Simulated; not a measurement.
# GeH₂ (singlet): correlated methods under varied settings

What do other methods and options give for GeH₂ (singlet) at this geometry, and how long do they take?

The runs use an electronic-structure code, Gaussian basis; the settings change from run to run.

16 further runs of the same task are left out: 6 that didn't finish, 10 set aside as unsound or not needed.

### 1 The system

The geometry is a PBE0/def2-TZVP stationary point (not a proven minimum) of the parent state, kept for this charge and spin. No spin-orbit coupling is included. The filled d shell of Ge may be among the frozen orbitals whatever the setting's name suggests; the logs give the count.

3 atoms, charge 0, spin multiplicity 1.

Atoms are counted from 1 here; the program's logs count them from 0.

Bond lengths: Ge1–H2 1.552 Å, Ge1–H3 1.552 Å. Angles: H2–Ge1–H3 120.9°.

### 2 HF/cc-pVDZ

Contents of in.yaml:

```yaml
crystal:
  periodic: [false, false, false]
  atoms:
    - {symbol: Ge, position_ang: [0.000000, -0.020660, 0.000000]}
    - {symbol: H, position_ang: [0.000000, 0.744460, -1.349862]}
    - {symbol: H, position_ang: [0.000000, 0.744460, 1.349862]}
basis:
  gaussian: {orbitals: cc-pVDZ}
magnetization: {spin_polarized: false}
hamiltonian: {xc: hf}
output: {forces: true, orbitals: {seedname: orbitals}}
```

Command:

```bash
> dft run in.yaml --threads 1 --pin off --events-out ev --progress --plain --max-ram 2393MiB
```

Output:

```text
Functional definition: HF
  name "HF"
  cite "Fock, Z. Phys. 61, 126 (1930) doi:10.1007/BF01340294"
  parent pbe
  exchange = exact_x
  correlation = 0
413 factors; integrals over basis functions are off by at most 1.2e-3 eV
mean field evaluation 1: about -56502.1025 eV, gradient 6.9e0 eV
mean field evaluation 2: about -56502.1031 eV, gradient 6.9e0 eV
mean field evaluation 4: about -56502.3736 eV, gradient 4.4e-1 eV
mean field evaluation 8: about -56502.3750 eV, gradient 5.1e-6 eV
mean field -56502.37500588 eV, -2076.4239827808 hartree, gradient 3.6e-5 eV, S^2 0.000000; 0 other end points of the search recorded, 0 dependent functions left out
the calculation of the forces begins
reference -56502.37500588 eV, -2076.4239827808 hartree; 17, 17 occupied and 20, 20 virtual orbitals, 413 factors
Total energy: -56502.37500588 eV, -2076.4239827808 hartree
Atom 0 at     0.000000    -0.020660     0.000000 Å, force    -0.000000    -2.724976    -0.000000 eV/Å
Atom 1 at     0.000000     0.744460    -1.349862 Å, force     0.000000     1.362488     0.311041 eV/Å
Atom 2 at     0.000000     0.744460     1.349862 Å, force     0.000000     1.362488    -0.311041 eV/Å
Dipole moment:     0.000000     0.214490     0.000000 e Å
```

It took 0.42 s on 1 thread of Arm Neoverse V1, shared host.

### 3 BCCD(T) on RHF/def2-SVP

in.yaml, as its differences from that of step 2:

```diff
@@ -7,5 +7,5 @@
 basis:
-  gaussian: {orbitals: cc-pVDZ}
+  gaussian: {orbitals: def2-SVP}
 magnetization: {spin_polarized: false}
-hamiltonian: {xc: hf}
-output: {forces: true, orbitals: {seedname: orbitals}}
+correlation: {method: bccd_t, electrons: valence}
+scf: {omitted_lower_state_checks: [cluster_reference]}
```

The command is unchanged.

Output, cut to the lines that bear on the results:

```text
Functional definition: HF
  name "HF"
  cite "Fock, Z. Phys. 61, 126 (1930) doi:10.1007/BF01340294"
  parent pbe
[...]
418 factors; integrals over basis functions are off by at most 1.3e-3 eV
[...]
mean field -56496.06386530 eV, -2076.1920526424 hartree, gradient 1.6e-6 eV, S^2 0.000000; 0 other end points of the search recorded, 0 dependent functions left out; unrestricted orbitals would lower it
9 core orbitals not correlated: weight in the atoms' cores, before any rotation towards them, 1.000 or more for the frozen orbitals, at most 0.000 for the correlated occupied ones
reference -56496.06386530 eV, -2076.1920526424 hartree; 8, 8 occupied and 25, 25 virtual orbitals, 418 factors
second order -5.89994022 eV of doubles, -0.00000000 eV of singles
cycle   1  -5.94274855 eV  change   -4.3e-2 eV  update   7.2e-2
[...]
cycle  10  -6.28316905 eV  change    1.1e-5 eV  update   1.1e-5
perturbative correction -0.19072582 eV, -0.0070090446 hartree
Total energy: -56502.53776017 eV, -2076.4299638907 hartree
Checks for a lower state left out: cluster_reference
```

Run time: 0.57 s. Hardware: 1 thread of Arm Neoverse V1, shared host.

From the report: correlation -6.4739 eV; largest double amplitude 0.12.

### 4 CCSDT(Q)/B/aug-cc-pVDZ

Contents of in.yaml:

```yaml
crystal:
  periodic: [false, false, false]
  atoms:
    - {symbol: Ge, position_ang: [0.000000, -0.020660, 0.000000]}
    - {symbol: H, position_ang: [0.000000, 0.744460, -1.349862]}
    - {symbol: H, position_ang: [0.000000, 0.744460, 1.349862]}
basis:
  gaussian: {orbitals: aug-cc-pVDZ}
magnetization: {spin_polarized: false}
hamiltonian: {xc: {name: r2SCAN}}
correlation: {method: ccsdt_q_b, electrons: outside_noble_gas}
output: {forces: true}
```

Same command.

Output, cut to the lines that bear on the results:

```text
Functional definition: r2SCAN
  name "r2SCAN"
  cite "Furness, Kaplan, Ning, Perdew & Sun, J. Phys. Chem. Lett. 11, 8208 (2020) doi:10.1021/acs.jpclett.0c02405"
  cite "Furness, Kaplan, Ning, Perdew & Sun, J. Phys. Chem. Lett. 11, 9248 (2020) doi:10.1021/acs.jpclett.0c03077"
  parent r2scan
[...]
937 factors; integrals over basis functions are off by at most 1.1e-7 eV
[...]
mean field -56547.22556917 eV, -2078.0722105809 hartree, gradient 4.1e-7 eV, S^2 0.000000; 0 other end points of the search recorded, 0 dependent functions left out; unrestricted orbitals would lower it
14 core orbitals not correlated: weight in the atoms' cores, before any rotation towards them, 0.999 or more for the frozen orbitals, at most 0.000 for the correlated occupied ones
reference -56502.02052621 eV, -2076.4109558930 hartree; 3, 3 occupied and 37, 37 virtual orbitals, 937 factors
second order -2.47001260 eV of doubles, -0.14023164 eV of singles
cycle   1  -3.07121532 eV  change   -4.6e-1 eV  update   6.3e-2
[...]
cycle  16  -3.37068810 eV  change    9.8e-8 eV  update   9.3e-8
perturbative correction -0.00315278 eV, -0.0001158624 hartree
[...]
Total energy: -56505.39436709 eV, -2076.5349422585 hartree
Atom 0 at     0.000000    -0.020660     0.000000 Å, force     0.000000    -2.789424    -0.000000 eV/Å
Atom 1 at     0.000000     0.744460    -1.349862 Å, force    -0.000000     1.394712    -0.027039 eV/Å
Atom 2 at     0.000000     0.744460     1.349862 Å, force     0.000000     1.394712     0.027039 eV/Å
Dipole moment:    -0.000000     0.150089     0.000000 e Å
```

Run time: 29 s. Hardware: 1 thread of Arm Neoverse V1, shared host; peak memory 0.55 GiB.

From the report: correlation -3.3738 eV; T1 0.019; largest double amplitude 0.11. The orbitals are Kohn-Sham ones, so correlation energy and T1 don't compare with those on Hartree-Fock orbitals.

### 5 CCSDT on UHF/def2-TZVP

Contents of in.yaml:

```yaml
crystal:
  periodic: [false, false, false]
  atoms:
    - {symbol: Ge, position_ang: [0.000000, -0.020660, 0.000000]}
    - {symbol: H, position_ang: [0.000000, 0.744460, -1.349862]}
    - {symbol: H, position_ang: [0.000000, 0.744460, 1.349862]}
basis:
  gaussian: {orbitals: def2-TZVP}
magnetization: {spin_polarized: true, initial_magnetization: 0}
correlation: {method: ccsdt, electrons: outside_noble_gas, diis_vectors: 2}
accuracy: high
```

Launched as before.

Output, cut to the lines that bear on the results:

```text
Functional definition: HF
  name "HF"
  cite "Fock, Z. Phys. 61, 126 (1930) doi:10.1007/BF01340294"
  parent pbe
[...]
867 factors; integrals over basis functions are off by at most 4.5e-9 eV
[...]
mean field -56503.52505420 eV, -2076.4662462771 hartree, gradient 2.2e-8 eV, S^2 0.627533; 9 other end points of the search recorded, 0 dependent functions left out
determinant -56503.52505420 eV, -2076.4662462771 hartree, with singles and doubles -56506.58498692 eV, -2076.5786967305 hartree
determinant -56502.72878619 eV, -2076.4369839675 hartree, with singles and doubles -56505.82745123 eV, -2076.5508578072 hartree
determinant -56503.26342510 eV, -2076.4566315847 hartree, with singles and doubles -56506.68097305 eV, -2076.5822241554 hartree
14 core orbitals not correlated: weight in the atoms' cores, before any rotation towards them, 1.000 or more for the frozen orbitals, at most 0.000 for the correlated occupied ones
reference -56503.52505420 eV, -2076.4662462771 hartree; 3, 3 occupied and 43, 43 virtual orbitals, 867 factors
second order -2.31711585 eV of doubles, -0.00000000 eV of singles
cycle   1  -2.75674032 eV  change   -4.4e-1 eV  update   6.2e-2
[...]
cycle  76  -3.19240732 eV  change   3.1e-10 eV  update  2.7e-10
Total energy: -56506.71746152 eV, -2076.5835650822 hartree
```

It took 45 s on 1 thread of Arm Neoverse V1, shared host; peak memory 0.25 GiB.

From the report: ⟨S²⟩ of the determinant 0.628 (pure singlet: 0.00); correlation -3.1924 eV; T1 0.149; largest double amplitude 0.18. The determinant is far from a pure spin state, so its energy mixes those of several spin states (harmless only where they are near-degenerate, as at dissociation).

### 6 CCSDT/aug-cc-pVDZ

Contents of in.yaml:

```yaml
crystal:
  periodic: [false, false, false]
  atoms:
    - {symbol: Ge, position_ang: [0.000000, -0.020660, 0.000000]}
    - {symbol: H, position_ang: [0.000000, 0.744460, -1.349862]}
    - {symbol: H, position_ang: [0.000000, 0.744460, 1.349862]}
basis:
  gaussian: {orbitals: aug-cc-pVDZ}
magnetization: {spin_polarized: true, initial_magnetization: 0}
hamiltonian: {xc: {name: r2SCAN}, pseudopotentials: {relativity: scalar}}
correlation: {method: ccsdt, electrons: outside_noble_gas, diis_vectors: 12}
scf: {omitted_lower_state_checks: [cluster_reference]}
output: {forces: true}
```

Same command.

Output, cut to the lines that bear on the results:

```text
Functional definition: r2SCAN
  name "r2SCAN"
  cite "Furness, Kaplan, Ning, Perdew & Sun, J. Phys. Chem. Lett. 11, 8208 (2020) doi:10.1021/acs.jpclett.0c02405"
  cite "Furness, Kaplan, Ning, Perdew & Sun, J. Phys. Chem. Lett. 11, 9248 (2020) doi:10.1021/acs.jpclett.0c03077"
  parent r2scan
[...]
939 factors; integrals over basis functions are off by at most 1.1e-7 eV
[...]
mean field -57013.06680755 eV, -2095.1915603329 hartree, gradient 1.8e-6 eV, S^2 0.458624; 7 other end points of the search recorded, 0 dependent functions left out
14 core orbitals not correlated: weight in the atoms' cores, before any rotation towards them, 0.999 or more for the frozen orbitals, at most 0.000 for the correlated occupied ones
reference -56967.97993129 eV, -2093.5346481911 hartree; 3, 3 occupied and 37, 37 virtual orbitals, 939 factors
second order -2.25268563 eV of doubles, -0.14851921 eV of singles
cycle   1  -2.82357395 eV  change   -4.3e-1 eV  update   5.7e-2
[...]
cycle  20  -3.17404905 eV  change   -2.2e-8 eV  update   2.8e-7
[...]
Total energy: -56971.15398033 eV, -2093.6512923421 hartree
Relativity: scalar
Atom 0 at     0.000000    -0.020660     0.000000 Å, force     0.000000    -2.764194     0.000000 eV/Å
Atom 1 at     0.000000     0.744460    -1.349862 Å, force    -0.000000     1.382097     0.028858 eV/Å
Atom 2 at     0.000000     0.744460     1.349862 Å, force    -0.000000     1.382097    -0.028858 eV/Å
Dipole moment:     0.000000     0.133905    -0.000000 e Å
Checks for a lower state left out: cluster_reference
```

It took 63 s on 1 thread of Arm Neoverse V1, shared host; peak memory 0.5 GiB.

From the report: ⟨S²⟩ of the determinant 0.459 (pure singlet: 0.00); correlation -3.1740 eV; T1 0.126; largest double amplitude 0.12. The orbitals are Kohn-Sham ones, so correlation energy and T1 don't compare with those on Hartree-Fock orbitals.

### 7 The runs in one table

Where basis and cores are those of an earlier RCCSDT(Q)/aug-cc-pVDZ run (-56505.6150 eV), and the state is the same kind, the miss against it is given.

| level | correlated | functions | energy (eV) | from RCCSDT(Q) (meV) | time |
| --- | --- | --- | --- | --- | --- |
| HF/cc-pVDZ |  | 37 | -56502.3750 |  | 0.42 s |
| BCCD(T) on RHF/def2-SVP | valence | 42 | -56502.5378 |  | 0.57 s |
| CCSDT(Q)/B/aug-cc-pVDZ (on r2SCAN orbitals) | outside noble gas | 54 | -56505.3944 | 220.6 | 29 s |
| CCSDT on UHF/def2-TZVP | outside noble gas | 60 | -56506.7175 |  | 45 s |
| CCSDT/aug-cc-pVDZ (on r2SCAN orbitals, relativity set) | outside noble gas | 54 | -56971.1540 |  | 63 s |

### 8 Summary of results

```
quantity                                                         value
    runs                                                             5
quickest                                            HF/cc-pVDZ, 0.42 s
 slowest  CCSDT/aug-cc-pVDZ (on r2SCAN orbitals, relativity set), 63 s
```

In words: Total energies in different bases, with other cores or another treatment of relativity can't be set against each other. CCSDT/aug-cc-pVDZ (on r2SCAN orbitals, relativity set) took 149 times as long as HF/cc-pVDZ; the jobs differ in more than the method. Cores frozen from Kohn-Sham orbitals shift the total energy.
